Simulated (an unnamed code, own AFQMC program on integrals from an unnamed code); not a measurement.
**WB (quartet): quantum Monte Carlo beside coupled cluster at distance W1–B2 = 5.383 Å, def2-SVP**

How near does AFQMC come to the top of the ladder for WB (quartet)?

Method: def2-SVP, frozen cores; program: unnamed code, Gaussian basis, and an in-house AFQMC program on its integrals; all values are calculated.

Plan: PBE (unrestricted); r2SCAN (unrestricted); PBE0 (unrestricted); B3LYP (unrestricted); wB97M-V (unrestricted); B2PLYP (unrestricted); CCSD(T) on UHF; CCSDT(Q) on UHF; Phaseless AFQMC, CISD trial on UHF; Phaseless AFQMC, single-determinant trial on UHF.

1 further run of the same task is left out (it didn't finish).

### 1 The geometry

The geometry derives from a PBE0/def2-TZVP stationary point (not a proven minimum). One bond is set to the value named and the two fragments are kept rigid. No spin-orbit coupling is included. Elements past krypton take def2 core potentials.

2 atoms, charge 0, spin multiplicity 4.

Atoms are counted from 1 here; the program's logs count them from 0.

No contacts short enough for the rule that draws bonds.

Coordinates:

| atom | x (Å) | y (Å) | z (Å) |
| --- | --- | --- | --- |
| W1 | 0.0000 | 0.0000 | 0.0000 |
| B2 | 0.0000 | 0.0000 | 5.3830 |

### 2 PBE (unrestricted)

in.yaml

```yaml
crystal:
  periodic: [false, false, false]
  atoms:
    - {symbol: W, position_ang: [0.000000, 0.000000, 0.000000]}
    - {symbol: B, position_ang: [0.000000, 0.000000, 5.383000]}
basis:
  gaussian: {orbitals: def2-SVP}
magnetization: {spin_polarized: true, initial_magnetization: 3}
hamiltonian: {xc: {name: PBE}}
output: {orbitals: {seedname: orbitals}}
```

The run is started by

```
dft run in.yaml --threads 1 --pin off --events-out ev --progress --plain --max-ram 1382MiB
```

The program printed, cut to the lines that bear on the results:

```text
Functional definition: PBE
  name "PBE"
  cite "Perdew, Burke & Ernzerhof, Phys. Rev. Lett. 77, 3865 (1996) doi:10.1103/PhysRevLett.77.3865"
  parent pbe
[...]
461 factors; their error is unknown
[...]
mean field -2490.57378430 eV, -91.5268984013 hartree, gradient 2.2e-6 eV, S^2 5.155514; 24 other end points of the search recorded, 0 dependent functions left out
reference -2490.57382122 eV, -91.5268997582 hartree; 11, 8 occupied and 35, 38 virtual orbitals, 461 factors
Total energy: -2490.57382122 eV, -91.5268997582 hartree
```

Wall time 60 s (1 thread of Intel Xeon Platinum 8488C (Sapphire Rapids), shared host).

From the report: ⟨S²⟩ of the determinant 5.156 (pure quartet: 3.75). The determinant is far from a pure spin state, so its energy mixes those of several spin states (harmless only where they are near-degenerate, as at dissociation).

### 3 r2SCAN (unrestricted)

in.yaml, as its differences from that of step 2:

```diff
@@ -8,3 +8,2 @@
 magnetization: {spin_polarized: true, initial_magnetization: 3}
-hamiltonian: {xc: {name: PBE}}
-output: {orbitals: {seedname: orbitals}}
+hamiltonian: {xc: {name: r2SCAN}}
```

Same command.

The program printed, cut to the lines that bear on the results:

```text
Functional definition: r2SCAN
  name "r2SCAN"
  cite "Furness, Kaplan, Ning, Perdew & Sun, J. Phys. Chem. Lett. 11, 8208 (2020) doi:10.1021/acs.jpclett.0c02405"
  cite "Furness, Kaplan, Ning, Perdew & Sun, J. Phys. Chem. Lett. 11, 9248 (2020) doi:10.1021/acs.jpclett.0c03077"
  parent r2scan
[...]
461 factors; their error is unknown
[...]
mean field -2491.46521821 eV, -91.5596579933 hartree, gradient 5.7e-7 eV, S^2 5.364889; 26 other end points of the search recorded, 0 dependent functions left out
reference -2491.46523773 eV, -91.5596587110 hartree; 11, 8 occupied and 35, 38 virtual orbitals, 461 factors
Total energy: -2491.46523773 eV, -91.5596587110 hartree
```

Wall time 1.9 min (1 thread of Intel Xeon Platinum 8488C (Sapphire Rapids), shared host).

From the report: ⟨S²⟩ of the determinant 5.365 (pure quartet: 3.75). The determinant is far from a pure spin state, so its energy mixes those of several spin states (harmless only where they are near-degenerate, as at dissociation).

### 4 PBE0 (unrestricted)

in.yaml, as its differences from that of step 3:

```diff
@@ -8,2 +8,3 @@
 magnetization: {spin_polarized: true, initial_magnetization: 3}
-hamiltonian: {xc: {name: r2SCAN}}
+hamiltonian: {xc: {name: PBE0}}
+output: {orbitals: {seedname: orbitals}}
```

The command is unchanged.

The program printed, cut to the lines that bear on the results:

```text
Functional definition: PBE0
  name "PBE0"
  cite "Adamo & Barone, J. Chem. Phys. 110, 6158 (1999) doi:10.1063/1.478522"
  cite "Perdew, Burke & Ernzerhof, Phys. Rev. Lett. 77, 3865 (1996) doi:10.1103/PhysRevLett.77.3865"
  parent pbe
[...]
461 factors; integrals over basis functions are off by at most 4.9e-4 eV
[...]
mean field -2489.69727297 eV, -91.4946872043 hartree, gradient 4.7e-6 eV, S^2 5.126916; 14 other end points of the search recorded, 0 dependent functions left out
reference -2489.69730053 eV, -91.4946882171 hartree; 11, 8 occupied and 35, 38 virtual orbitals, 461 factors
Total energy: -2489.69730053 eV, -91.4946882171 hartree
```

It took 21 s on 1 thread of Intel Xeon Platinum 8488C (Sapphire Rapids), shared host.

From the report: ⟨S²⟩ of the determinant 5.127 (pure quartet: 3.75). The determinant is far from a pure spin state, so its energy mixes those of several spin states (harmless only where they are near-degenerate, as at dissociation).

### 5 B3LYP (unrestricted)

in.yaml, as its differences from that of step 4:

```diff
@@ -8,3 +8,2 @@
 magnetization: {spin_polarized: true, initial_magnetization: 3}
-hamiltonian: {xc: {name: PBE0}}
-output: {orbitals: {seedname: orbitals}}
+hamiltonian: {xc: {name: B3LYP}}
```

Launched as before.

The program printed, cut to the lines that bear on the results:

```text
Functional definition: B3LYP
  name "B3LYP"
  cite "Stephens, Devlin, Chabalowski & Frisch, J. Phys. Chem. 98, 11623 (1994) doi:10.1021/j100096a001"
  cite "Becke, Phys. Rev. A 38, 3098 (1988) doi:10.1103/PhysRevA.38.3098"
  cite "Lee, Yang & Parr, Phys. Rev. B 37, 785 (1988) doi:10.1103/PhysRevB.37.785"
  cite "Vosko, Wilk & Nusair, Can. J. Phys. 58, 1200 (1980) doi:10.1139/p80-159"
[...]
461 factors; integrals over basis functions are off by at most 4.9e-4 eV
[...]
mean field -2491.91096664 eV, -91.5760389463 hartree, gradient 5.6e-6 eV, S^2 4.923601; 11 other end points of the search recorded, 0 dependent functions left out
reference -2491.91118841 eV, -91.5760470958 hartree; 11, 8 occupied and 35, 38 virtual orbitals, 461 factors
Total energy: -2491.91118841 eV, -91.5760470958 hartree
```

It took 20 s on 1 thread of Intel Xeon Platinum 8488C (Sapphire Rapids), shared host.

From the report: ⟨S²⟩ of the determinant 4.924 (pure quartet: 3.75). The determinant is far from a pure spin state, so its energy mixes those of several spin states (harmless only where they are near-degenerate, as at dissociation).

### 6 wB97M-V (unrestricted)

in.yaml, as its differences from that of step 5:

```diff
@@ -8,2 +8,3 @@
 magnetization: {spin_polarized: true, initial_magnetization: 3}
-hamiltonian: {xc: {name: B3LYP}}
+hamiltonian: {xc: {name: wB97M-V}}
+output: {orbitals: {seedname: orbitals}}
```

The command is unchanged.

The program printed, cut to the lines that bear on the results:

```text
Functional definition: wB97M-V
  name "wB97M-V"
  cite "Mardirossian & Head-Gordon, J. Chem. Phys. 144, 214110 (2016) doi:10.1063/1.4952647"
  cite "Becke, J. Chem. Phys. 107, 8554 (1997) doi:10.1063/1.475007"
  cite "Vydrov & Van Voorhis, J. Chem. Phys. 133, 244103 (2010) doi:10.1063/1.3521275"
  # Of w^i u^j: cxij and so on, Table III.
[...]
  gx(w, u) = 1 - cx + cx01*u + cx10*w
[...]
461 factors; integrals over basis functions are off by at most 4.9e-4 eV
123 factors; integrals over basis functions are off by at most 8.0e-4 eV
[...]
mean field -2488.44354912 eV, -91.4486137026 hartree, gradient 3.0e-6 eV, S^2 4.818343; 14 other end points of the search recorded, 0 dependent functions left out
reference -2488.44359108 eV, -91.4486152444 hartree; 11, 8 occupied and 35, 38 virtual orbitals, 461 factors
Total energy: -2488.44359108 eV, -91.4486152444 hartree
```

Run time: 4.3 min. Hardware: 1 thread of Intel Xeon Platinum 8488C (Sapphire Rapids), shared host; peak memory 0.26 GiB.

From the report: ⟨S²⟩ of the determinant 4.818 (pure quartet: 3.75). The determinant is far from a pure spin state, so its energy mixes those of several spin states (harmless only where they are near-degenerate, as at dissociation).

### 7 B2PLYP (unrestricted)

in.yaml, as its differences from that of step 6:

```diff
@@ -8,3 +8,3 @@
 magnetization: {spin_polarized: true, initial_magnetization: 3}
-hamiltonian: {xc: {name: wB97M-V}}
-output: {orbitals: {seedname: orbitals}}
+hamiltonian: {xc: {name: B2PLYP}}
+correlation: {electrons: outside_noble_gas}
```

The command is unchanged.

The program printed, cut to the lines that bear on the results:

```text
Functional definition: B2PLYP
  name "B2PLYP"
  cite "Grimme, J. Chem. Phys. 124, 034108 (2006) doi:10.1063/1.2148954"
  cite "Becke, Phys. Rev. A 38, 3098 (1988) doi:10.1103/PhysRevA.38.3098"
  cite "Lee, Yang & Parr, Phys. Rev. B 37, 785 (1988) doi:10.1103/PhysRevB.37.785"
[...]
461 factors; integrals over basis functions are off by at most 4.9e-4 eV
[...]
mean field -2483.83413608 eV, -91.2792208978 hartree, gradient 1.6e-10 eV, S^2 4.923217; 18 other end points of the search recorded, 0 dependent functions left out
5 core orbitals not correlated: weight in the atoms' cores, before any rotation towards them, 1.000 or more for the frozen orbitals, at most 0.000 for the correlated occupied ones
reference -2483.83427673 eV, -91.2792260666 hartree; 6, 3 occupied and 35, 38 virtual orbitals, 461 factors
second order -3.53949051 eV of doubles, -0.00000000 eV of singles
Total energy: -2484.78993917 eV, -91.3143460134 hartree
```

Run time: 99 s. Hardware: 1 thread of Intel Xeon Platinum 8488C (Sapphire Rapids), shared host.

From the report: ⟨S²⟩ of the determinant 4.923 (pure quartet: 3.75). The determinant is far from a pure spin state, so its energy mixes those of several spin states (harmless only where they are near-degenerate, as at dissociation).

### 8 CCSD(T) on UHF

in.yaml, as its differences from that of step 7:

```diff
@@ -8,3 +8,2 @@
 magnetization: {spin_polarized: true, initial_magnetization: 3}
-hamiltonian: {xc: {name: B2PLYP}}
-correlation: {electrons: outside_noble_gas}
+correlation: {method: ccsd_t, electrons: outside_noble_gas, hamiltonian_folder: ham}
```

Launched as before.

The program printed, cut to the lines that bear on the results:

```text
Functional definition: HF
  name "HF"
  cite "Fock, Z. Phys. 61, 126 (1930) doi:10.1007/BF01340294"
  parent pbe
[...]
461 factors; integrals over basis functions are off by at most 4.9e-4 eV
[...]
mean field -2471.22585372 eV, -90.8158750673 hartree, gradient 1.8e-10 eV, S^2 5.006224; 58 other end points of the search recorded, 0 dependent functions left out
[...]
reference -2471.22390184 eV, -90.8158033369 hartree; 6, 3 occupied and 35, 38 virtual orbitals, 461 factors
second order -2.74354591 eV of doubles, -0.00000000 eV of singles
cycle   1  -3.68037492 eV  change   -1.1e-6 eV  update   6.0e-6
[...]
cycle   6  -3.68038302 eV  change   -2.7e-6 eV  update   3.3e-6
perturbative correction -0.11619988 eV, -0.0042702670 hartree
Total energy: -2475.02048474 eV, -90.9553251851 hartree
```

Wall time 66 s (1 thread of Intel Xeon Platinum 8488C (Sapphire Rapids), shared host).

From the report: ⟨S²⟩ of the determinant 5.005 (pure quartet: 3.75); correlation -3.7966 eV; T1 0.032; largest double amplitude 0.16. The determinant is far from a pure spin state, so its energy mixes those of several spin states (harmless only where they are near-degenerate, as at dissociation).

This run also writes the integrals to the folder ham.

(Part 1 of 3 ends here.)
